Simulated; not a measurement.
Geometry optimisation, DFT PBE, scalar-relativistic, plane waves, PAW.

Input:

```yaml
crystal:
  lattice:
    - [-5.218842, -5.310381, 0.0]
    - [5.218842, -5.310381, 0.0]
    - [0.0, 0.0, 10.216351]
  atoms:
    - { symbol: Zr, position: [0.80894045, 0.34987842, 0.13815356] }
    - { symbol: Zr, position: [0.84987842, 0.80894045, 0.13815356] }
    - { symbol: Zr, position: [0.09987842, 0.55894045, 0.36184643] }
    - { symbol: Zr, position: [0.05894045, 0.09987842, 0.36184643] }
    - { symbol: Zr, position: [0.94105955, 0.90012158, 0.63815355] }
    - { symbol: Zr, position: [0.90012158, 0.44105955, 0.63815355] }
    - { symbol: Zr, position: [0.19105955, 0.65012158, 0.86184642] }
    - { symbol: Zr, position: [0.15012158, 0.19105955, 0.86184642] }
    - { symbol: O, position: [0.74774833, 0.58238273, 0.03380397] }
    - { symbol: O, position: [0.08238272, 0.74774833, 0.03380397] }
    - { symbol: O, position: [0.33198591, 0.58090022, 0.22457426] }
    - { symbol: O, position: [0.08090022, 0.33198591, 0.22457426] }
    - { symbol: O, position: [0.08198591, 0.83090022, 0.27542572] }
    - { symbol: O, position: [0.83090022, 0.58198591, 0.27542572] }
    - { symbol: O, position: [0.33238273, 0.49774833, 0.46619602] }
    - { symbol: O, position: [0.99774833, 0.33238272, 0.46619602] }
    - { symbol: O, position: [0.00225167, 0.66761728, 0.53380396] }
    - { symbol: O, position: [0.66761728, 0.50225168, 0.53380396] }
    - { symbol: O, position: [0.16909978, 0.41801409, 0.72457425] }
    - { symbol: O, position: [0.91801409, 0.16909978, 0.72457425] }
    - { symbol: O, position: [0.91909978, 0.66801409, 0.77542571] }
    - { symbol: O, position: [0.66801409, 0.41909978, 0.77542571] }
    - { symbol: O, position: [0.25225168, 0.41761728, 0.96619601] }
    - { symbol: O, position: [0.91761728, 0.25225167, 0.96619601] }
    - { symbol: Zr, position: [0.30894045, 0.84987842, 0.13815356] }
    - { symbol: Zr, position: [0.34987842, 0.30894045, 0.13815356] }
    - { symbol: Zr, position: [0.59987842, 0.05894045, 0.36184643] }
    - { symbol: Zr, position: [0.55894045, 0.59987842, 0.36184643] }
    - { symbol: Zr, position: [0.44105955, 0.40012158, 0.63815355] }
    - { symbol: Zr, position: [0.40012158, 0.94105955, 0.63815355] }
    - { symbol: Zr, position: [0.69105955, 0.15012158, 0.86184642] }
    - { symbol: Zr, position: [0.65012158, 0.69105955, 0.86184642] }
    - { symbol: O, position: [0.24774833, 0.08238272, 0.03380397] }
    - { symbol: O, position: [0.58238273, 0.24774833, 0.03380397] }
    - { symbol: O, position: [0.83198591, 0.08090022, 0.22457426] }
    - { symbol: O, position: [0.58090022, 0.83198591, 0.22457426] }
    - { symbol: O, position: [0.58198591, 0.33090022, 0.27542572] }
    - { symbol: O, position: [0.33090022, 0.08198591, 0.27542572] }
    - { symbol: O, position: [0.83238273, 0.99774833, 0.46619602] }
    - { symbol: O, position: [0.49774833, 0.83238273, 0.46619602] }
    - { symbol: O, position: [0.50225168, 0.16761727, 0.53380396] }
    - { symbol: O, position: [0.16761728, 0.00225167, 0.53380396] }
    - { symbol: O, position: [0.66909978, 0.91801409, 0.72457425] }
    - { symbol: O, position: [0.41801409, 0.66909978, 0.72457425] }
    - { symbol: O, position: [0.41909978, 0.16801409, 0.77542571] }
    - { symbol: O, position: [0.16801409, 0.91909978, 0.77542571] }
    - { symbol: O, position: [0.75225168, 0.91761728, 0.96619601] }
    - { symbol: O, position: [0.41761728, 0.75225168, 0.96619601] }
    - { symbol: Na, position: [1.22948232, 0.29061797, 0.55208739] }
total_charge: 1
basis:
  ecutwfc: 420.0
kpoints:
  mp_grid: { grid: [2, 2, 1] }
hamiltonian:
  xc: pbe
  pseudopotentials: { kind: paw, paw: { folder: soft_1 } }
scf:
  occupations: { method: gaussian, width: 0.02 }
  lower_state_search: "off"
relax:
  f_tol: 0.03
  max_steps: 60
  adjacent_minimum: "off"
```

Command:

```bash
$ dft run input.yaml --threads 4 --pin off --max-ram 10240MiB --backend cpu --events-out ev --progress --plain --runs-dir out
```

Question: Where does it end, and by what steps?

Answer: The forces met the threshold. Limits of this set-up: coarse k mesh, a small cell, in which the defect meets its images, charged cell in a uniform background, uncorrected. After 5 steps the energy has fallen by 2.255 eV; Na49 moved furthest, 0.33 Å. The start is strongly strained (largest force component 8 eV/Å).

```tsv
step	energy less start (eV)	largest force component (eV/Å)	accepted
0	0.0000	8.101	yes
1	-1.7054	2.836	yes
2	-2.1209	1.115	yes
3	-2.2505	0.083	yes
4	-2.2543	0.034	yes
5	-2.2549	0.003	yes
```

```xyz
49
Lattice="-5.2188 -5.3104 0.0000 5.2188 -5.3104 0.0000 0.0000 0.0000 10.2164" Properties=species:S:1:pos:R:3
Zr -2.375 -6.143 1.407
Zr -0.216 -8.777 1.419
Zr 2.410 -3.469 3.681
Zr 0.236 -0.718 3.571
Zr -0.234 -9.802 6.495
Zr -2.355 -7.167 6.546
Zr 2.411 -4.488 8.826
Zr 0.213 -1.844 8.833
O -0.873 -7.078 0.340
O 3.494 -4.416 0.331
O 1.314 -4.821 2.312
O 1.318 -2.157 2.267
O 3.920 -4.802 2.783
O -1.284 -7.479 2.817
O 0.870 -4.405 4.815
O -3.399 -6.979 4.699
O 3.478 -3.531 5.435
O -0.859 -6.251 5.467
O 1.310 -3.171 7.398
O -3.932 -5.834 7.362
O -1.292 -8.484 7.923
O -1.331 -5.868 7.972
O 0.877 -3.568 9.882
O -3.486 -6.214 9.875
Zr 2.823 -6.151 1.411
Zr -0.213 -3.493 1.419
Zr -2.801 -3.472 3.709
Zr 0.234 -6.127 3.688
Zr -0.255 -4.677 6.631
Zr 2.761 -7.147 6.539
Zr -2.843 -4.496 8.817
Zr 0.232 -7.184 8.844
O -0.875 -1.766 0.346
O -1.725 -4.421 0.327
O -3.896 -4.795 2.254
O 1.322 -7.470 2.303
O -1.301 -4.831 2.818
O -1.273 -2.165 2.832
O 0.874 -9.693 4.745
O 1.720 -7.071 4.788
O -1.722 -3.561 5.468
O -0.969 -0.796 5.351
O 1.305 -8.468 7.410
O 1.285 -5.835 7.443
O -1.294 -3.187 7.913
O 3.901 -5.831 7.891
O 0.884 -8.876 9.894
O 1.746 -6.223 9.891
Na -5.032 -7.771 5.647
```

Time of the run: 84 s on 4 threads of AMD EPYC 7R43 64-Core Processor (Zen 3), on a shared host, peak memory 2.6 GiB.
